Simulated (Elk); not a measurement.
# NbTe (P-6m2) in Elk: reference runs

Aim: a first look at NbTe with PBE, on the cell as given and on a disturbed one.

Program: Elk 11.2.3 (patched build). These are calculated values, not measurements. Logs are shortened: lines on timing, memory, paths and dates and some standing lists are left out, and cuts for length are marked.

### Step 1. The crystal as given

The structure is hexagonal, space group P-6m2 (No. 187). The conventional cell has a = 3.703 Å, b = 3.703 Å, c = 3.694 Å, α = 90.00°, β = 90.00°, γ = 120.00°. Te (site symmetry -6m2) is surrounded by 6 Nb at 2.83 Å. Nb (site symmetry -6m2) has 6 Te at 2.83 Å as nearest neighbours.

The cell comes from a database or a generator and needn't be the stable form of this composition.

### Step 2. Single point, PBE

Contents of elk.in:

```
tasks
  0
  33
  43
  53

xctype
  20

rgkmax
  10.0

gmaxvr
  20.0

lmaxapw
  10

lmaxo
  10

nrmtscf
  1.5

nxlo
  2

lorbcnd
  .true.

nempty
  8

epspot
  1e-06

epsengy
  1e-05

maxscl
  120

stype
  3

swidth
  0.001837466

tforce
  .true.

plot3d
  0 0 0
  1 0 0
  0 1 0
  0 0 1
  19 19 19

tshift
  .false.

sppath
  './'

avec
  6.99760743718 0.00000000000 0.00000000000
  -3.49880371859 6.06010580639 0.00000000000
  0.00000000000 0.00000000000 6.98104703658

atoms
  2
  'Te.in'
  1
  0.6666666667 0.3333333333 0.0000000000   0.000 0.000 0.000
  'Nb.in'
  1
  0.0000000000 0.0000000000 0.5000000000   0.000 0.000 0.000

ngridk
  8 8 7
```

Contents of Te.in:

```
 'Te'                                       : spsymb
 'tellurium'                                : spname
  -52.0000                                  : spzn
   232600.5708                              : spmass
  0.277350E-06    2.5000    40.9670    600    : rminsp, rmt, rmaxsp, nrmt
  17                                        : nstsp
   1   0   1   2.00000  T                   : nsp, lsp, ksp, occsp, spcore
   2   0   1   2.00000  T
   2   1   1   2.00000  T
   2   1   2   4.00000  T
   3   0   1   2.00000  T
   3   1   1   2.00000  T
   3   1   2   4.00000  T
   3   2   2   4.00000  T
   3   2   3   6.00000  T
   4   0   1   2.00000  T
   4   1   1   2.00000  T
   4   1   2   4.00000  T
   4   2   2   4.00000  F
   4   2   3   6.00000  F
   5   0   1   2.00000  F
   5   1   1   2.00000  F
   5   1   2   2.00000  F
   1                                        : apword
    0.1500   0  F                           : apwe0, apwdm, apwve
   0                                        : nlx
   5                                        : nlorb
   0   2                                    : lorbl, lorbord
    0.1500   0  F                           : lorbe0, lorbdm, lorbve
    0.1500   1  F
   1   2                                    : lorbl, lorbord
    0.1500   0  F                           : lorbe0, lorbdm, lorbve
    0.1500   1  F
   2   2                                    : lorbl, lorbord
    0.1500   0  F                           : lorbe0, lorbdm, lorbve
    0.1500   1  F
   2   2                                    : lorbl, lorbord
    0.1500   0  F                           : lorbe0, lorbdm, lorbve
   -1.5022   0  T
   0   2                                    : lorbl, lorbord
    0.1500   0  F                           : lorbe0, lorbdm, lorbve
   -0.5594   0  T
```

Contents of Nb.in:

```
 'Nb'                                       : spsymb
 'niobium'                                  : spname
  -41.0000                                  : spzn
   169357.9704                              : spmass
  0.312348E-06    2.5000    48.5558    600    : rminsp, rmt, rmaxsp, nrmt
  15                                        : nstsp
   1   0   1   2.00000  T                   : nsp, lsp, ksp, occsp, spcore
   2   0   1   2.00000  T
   2   1   1   2.00000  T
   2   1   2   4.00000  T
   3   0   1   2.00000  T
   3   1   1   2.00000  T
   3   1   2   4.00000  T
   3   2   2   4.00000  T
   3   2   3   6.00000  T
   4   0   1   2.00000  F
   4   1   1   2.00000  F
   4   1   2   4.00000  F
   4   2   2   3.00000  F
   4   2   3   1.00000  F
   5   0   1   1.00000  F
   1                                        : apword
    0.1500   0  F                           : apwe0, apwdm, apwve
   0                                        : nlx
   6                                        : nlorb
   0   2                                    : lorbl, lorbord
    0.1500   0  F                           : lorbe0, lorbdm, lorbve
    0.1500   1  F
   1   2                                    : lorbl, lorbord
    0.1500   0  F                           : lorbe0, lorbdm, lorbve
    0.1500   1  F
   2   2                                    : lorbl, lorbord
    0.1500   0  F                           : lorbe0, lorbdm, lorbve
    0.1500   1  F
   0   2                                    : lorbl, lorbord
    0.1500   0  F                           : lorbe0, lorbdm, lorbve
   -2.1446   0  T
   1   2                                    : lorbl, lorbord
    0.1500   0  F                           : lorbe0, lorbdm, lorbve
   -1.2440   0  T
   2   2                                    : lorbl, lorbord
    0.1500   0  F                           : lorbe0, lorbdm, lorbve
   -0.1141   0  T
```

Potentials or basis: APW+lo converged.

Started as:

```console
OMP_NUM_THREADS=2 elk
```

INFO.OUT:

```text
┌─────────────────────────┐
│ Elk code version 11.2.3 │
└─────────────────────────┘

All units are atomic (Hartree, Bohr, etc.)

┌─────────────────────────────────────────────────┐
│ Ground-state run starting from atomic densities │
└─────────────────────────────────────────────────┘

Lattice vectors :
   6.997607437       0.000000000       0.000000000
  -3.498803719       6.060105806       0.000000000
   0.000000000       0.000000000       6.981047037

Reciprocal lattice vectors :
  0.8979048001      0.5184055780      -0.000000000
   0.000000000       1.036811156       0.000000000
   0.000000000      -0.000000000      0.9000348048

Unit cell volume      :    296.0399663
Brillouin zone volume :   0.8378943443

Muffin-tin inner radius fraction :   0.1000000000E-01

Nuclei treated as point charges

Species : 1 (Te)
 parameters loaded from : Te.in
 name : tellurium
 nuclear charge    :   -52.00000000
 electronic charge :    52.00000000
 atomic mass :    232600.5708
 muffin-tin radius :    2.500000000
 number of radial points in muffin-tin :    897
 inner part over the whole radius :   0.9872005277E-02
 number on inner part of muffin-tin    :    645
 approximate nuclear radius :   0.8944870508E-04
 number of mesh points to nuclear radius :    338
 atomic positions (lattice), magnetic fields (Cartesian) :
  1 :   0.66666667  0.33333333  0.00000000    0.00000000  0.00000000  0.00000000

Species : 2 (Nb)
 parameters loaded from : Nb.in
 name : niobium
 nuclear charge    :   -41.00000000
 electronic charge :    41.00000000
 atomic mass :    169357.9704
 muffin-tin radius :    2.500000000
 number of radial points in muffin-tin :    897
 inner part over the whole radius :   0.9842799378E-02
 number on inner part of muffin-tin    :    643
 approximate nuclear radius :   0.8268951942E-04
 number of mesh points to nuclear radius :    330
 atomic positions (lattice), magnetic fields (Cartesian) :
  1 :   0.00000000  0.00000000  0.50000000    0.00000000  0.00000000  0.00000000

Total number of atoms per unit cell :    2
Total muffin-tin volume :    130.8996939
 ratio of muffin-tin to unit cell volume :   0.4421689934

Spin treatment :
 spin-unpolarised

Number of Bravais lattice symmetries :   24
Number of crystal symmetries         :   12
Crystal has no inversion symmetry
Complex Hermitian eigensolver will be used

k-point grid :      8     8     7
k-point offset :    0.000000000       0.000000000       0.000000000
k-point set is reduced with full crystal symmetry group
Total number of k-points :       60

Muffin-tin radius times maximum |G+k| :    10.00000000
 using average radius
Maximum |G+k| for APW functions       :    4.000000000
Maximum (1/2)|G+k|²                   :    8.000000000
Maximum |G| for potential and density :    20.00000000
Constant for pseudocharge density :   13
 order of it for each species :   20  20
 order of it for pair densities of each species (exact exchange by exxq0 0: 24) :   19  19
Radial integration step length :    1

G-vector grid sizes :     45    45    45
Number of G-vectors :    40029

Maximum angular momentum used for
 APW functions            :   10
 outer part of muffin-tin :   10
 inner part of muffin-tin :    2

Total nuclear charge    :   -93.00000000
Total core charge       :    64.00000000
Total valence charge    :    29.00000000
Total excess charge     :    0.000000000
Total electronic charge :    93.00000000

Effective Wigner radius, rₛ :   0.9125561495

Number of empty states         :     16
Total number of valence states :     31
Total number of core states    :     64

Conduction state local-orbitals added automatically
Third-order local-orbitals added for an l without core states : F
Total number of local-orbitals :    307

Exchange-correlation functional :     20     0     0
 Perdew-Burke-Ernzerhof, Phys. Rev. Lett. 77, 3865 (1996)
 gradient requirement :    1
 generalised gradient approximation (GGA)

[... 17 lines left out ...]

Energies :
 Fermi                       :     0.26418302530368
 sum of occupied eigenvalues :     -6398.6239867872
 electron kinetic            :      11138.678625457
 core electron kinetic       :      10893.069468867
 Coulomb                     :     -21461.851813191
 Coulomb potential           :     -17146.215055275
 nuclear-nuclear             :     -1169.0125517824
 electron-nuclear            :     -23463.817018429
 Madelung                    :     -12888.744285554
 xc potential                :     -391.08755696945
 exchange                    :     -290.14726158135
 correlation                 :     -4.9678675665055
 electron entropic           :    -0.48290652670399E-03
 total energy                :     -10618.288799788

Density of states at Fermi energy :    45.02499270
 (states/Hartree/unit cell)

Estimated indirect band gap :   0.8709630787E-03
 from k-point 32 to k-point 40
Estimated direct band gap   :   0.1868093228E-01
 at k-point 17

Charges :
 core                        :    64.00000000
 valence                     :    29.00000000
 interstitial                :    4.472274396
 muffin-tins (core leakage)
  species : 1 (Te)
   atom 1                    :    49.91257643     (  0.7310842248E-03)
  species : 2 (Nb)
   atom 1                    :    38.61514917     (  0.9604241598E-06)
 total in muffin-tins        :    88.52772560
 total calculated charge     :    92.99926510
 total charge                :    93.00000000
 error                       :   0.7348969428E-03

┌─────────────────┐
│ Loop number : 2 │
└─────────────────┘

Energies :
 Fermi                       :     0.26512305353860
 sum of occupied eigenvalues :     -6398.5621127504
 electron kinetic            :      11138.656100624
 core electron kinetic       :      10893.007444140
 Coulomb                     :     -21461.911380156
 Coulomb potential           :     -17146.166256073
 nuclear-nuclear             :     -1169.0125517824
 electron-nuclear            :     -23463.982919516
 Madelung                    :     -12888.828252120
 xc potential                :     -391.05195730140
 exchange                    :     -290.15192279329
 correlation                 :     -4.9678648533151
 electron entropic           :    -0.48219787966847E-03
 total energy                :     -10618.375549377

Density of states at Fermi energy :    44.96842943
 (states/Hartree/unit cell)

Estimated indirect band gap :   0.8648876306E-03
 from k-point 32 to k-point 40
Estimated direct band gap   :   0.1877915270E-01
 at k-point 23

Charges :
 core                        :    64.00000000
 valence                     :    29.00000000
 interstitial                :    4.467959875
 muffin-tins (core leakage)
  species : 1 (Te)
   atom 1                    :    49.90878276     (  0.7308448938E-03)
  species : 2 (Nb)
   atom 1                    :    38.62325736     (  0.9572906343E-06)
 total in muffin-tins        :    88.53204012
 total calculated charge     :    92.99926535
 total charge                :    93.00000000
 error                       :   0.7346502293E-03

RMS change in Kohn-Sham potential (target) :   0.1042274776     (  0.1000000000E-05)
Absolute change in total energy (target)   :   0.8674958852E-01 (  0.1000000000E-04)

[... 14 loops left out; their totals and residuals stand in TOTENERGY.OUT and RMSDVS.OUT ...]

┌──────────────────┐
│ Loop number : 17 │
└──────────────────┘

Energies :
 Fermi                       :     0.41775813225873
 sum of occupied eigenvalues :     -6385.6798277785
 electron kinetic            :      11141.948571963
 core electron kinetic       :      10892.504878010
 Coulomb                     :     -21464.010185668
 Coulomb potential           :     -17142.361168606
 nuclear-nuclear             :     -1169.0125517824
 electron-nuclear            :     -23471.422157740
 Madelung                    :     -12892.829601365
 xc potential                :     -385.26723113535
 exchange                    :     -290.36574736123
 correlation                 :     -4.9667556900392
 electron entropic           :    -0.42020983099514E-03
 total energy                :     -10617.394536966

Density of states at Fermi energy :    37.79281097
 (states/Hartree/unit cell)

Estimated indirect band gap :   0.2045187325E-02
 from k-point 7 to k-point 32
Estimated direct band gap   :   0.2187279218E-01
 at k-point 17

Charges :
 core                        :    64.00000000
 valence                     :    29.00000000
 interstitial                :    4.228249176
 muffin-tins (core leakage)
  species : 1 (Te)
   atom 1                    :    49.83602125     (  0.7064120516E-03)
  species : 2 (Nb)
   atom 1                    :    38.93572958     (  0.8625682568E-06)
 total in muffin-tins        :    88.77175082
 total calculated charge     :    92.99929046
 total charge                :    93.00000000
 error                       :   0.7095380010E-03

RMS change in Kohn-Sham potential (target) :   0.5220920563E-08 (  0.1000000000E-05)
Absolute change in total energy (target)   :   0.5513373253E-05 (  0.1000000000E-04)

Convergence targets achieved

┌──────────────────┐
│ Loop number : 18 │
└──────────────────┘

Energies :
 Fermi                       :     0.41775813627919
 sum of occupied eigenvalues :     -6385.6798274651
 electron kinetic            :      11141.948572330
 core electron kinetic       :      10892.504878283
 Coulomb                     :     -21464.010185792
 Coulomb potential           :     -17142.361168632
 nuclear-nuclear             :     -1169.0125517824
 electron-nuclear            :     -23471.422157925
 Madelung                    :     -12892.829601476
 xc potential                :     -385.26723116323
 exchange                    :     -290.36574736444
 correlation                 :     -4.9667556901965
 electron entropic           :    -0.42020982951493E-03
 total energy                :     -10617.394536726

Density of states at Fermi energy :    37.79281087
 (states/Hartree/unit cell)

Estimated indirect band gap :   0.2045186729E-02
 from k-point 3 to k-point 32
Estimated direct band gap   :   0.2187279213E-01
 at k-point 23

Charges :
 core                        :    64.00000000
 valence                     :    29.00000000
 interstitial                :    4.228249179
 muffin-tins (core leakage)
  species : 1 (Te)
   atom 1                    :    49.83602124     (  0.7064120541E-03)
  species : 2 (Nb)
   atom 1                    :    38.93572958     (  0.8625682817E-06)
 total in muffin-tins        :    88.77175082
 total calculated charge     :    92.99929046
 total charge                :    93.00000000
 error                       :   0.7095380034E-03

┌──────────────────────────────┐
│ Self-consistent loop stopped │
└──────────────────────────────┘

Warning : core states of species 1 leak from the muffin-tin :   0.7064120541E-03

Wrote STATE.OUT

Warning : forces can be off the total's slope at a low rgkmax or by a GGA

Forces :
 species :    1 (Te)
  atom :    1
   Hellmann-Feynman          :     0.00000000    0.00000000    0.00000000
   IBS                       :    -0.00000000   -0.00000000    0.00000000
   total force               :    -0.00000000   -0.00000000    0.00000000
   total magnitude           :     0.00000000
 species :    2 (Nb)
  atom :    1
   Hellmann-Feynman          :     0.00000000    0.00000000    0.00000000
   IBS                       :    -0.00000000   -0.00000000    0.00000000
   total force               :     0.00000000    0.00000000    0.00000000
   total magnitude           :     0.00000000
```

It took 5.7 min on 2 threads of Arm Neoverse N1, shared host; peak memory 0.25 GiB.

Results:

```
Free energy                          : -288914.0237 eV
Band gap on the k mesh               : none (metal or under the smearing width)
Density of states at the Fermi level : 1.39 states/eV per cell
```

Levels at points of the mesh, in eV from the Fermi level:
| k point | band 13 | band 14 | band 15 | band 16 | band 17 | band 18 |
| --- | --- | --- | --- | --- | --- | --- |
| (0.00, 0.00, 0.00) | -3.00 | -2.35 | 0.13 | 0.13 | 2.43 | 2.43 |
| (0.50, 0.00, 0.00) | -2.64 | -2.61 | -0.20 | 1.22 | 1.49 | 3.02 |

Caveat: some core charge leaks from the spheres.

[end of part 1 of 2]
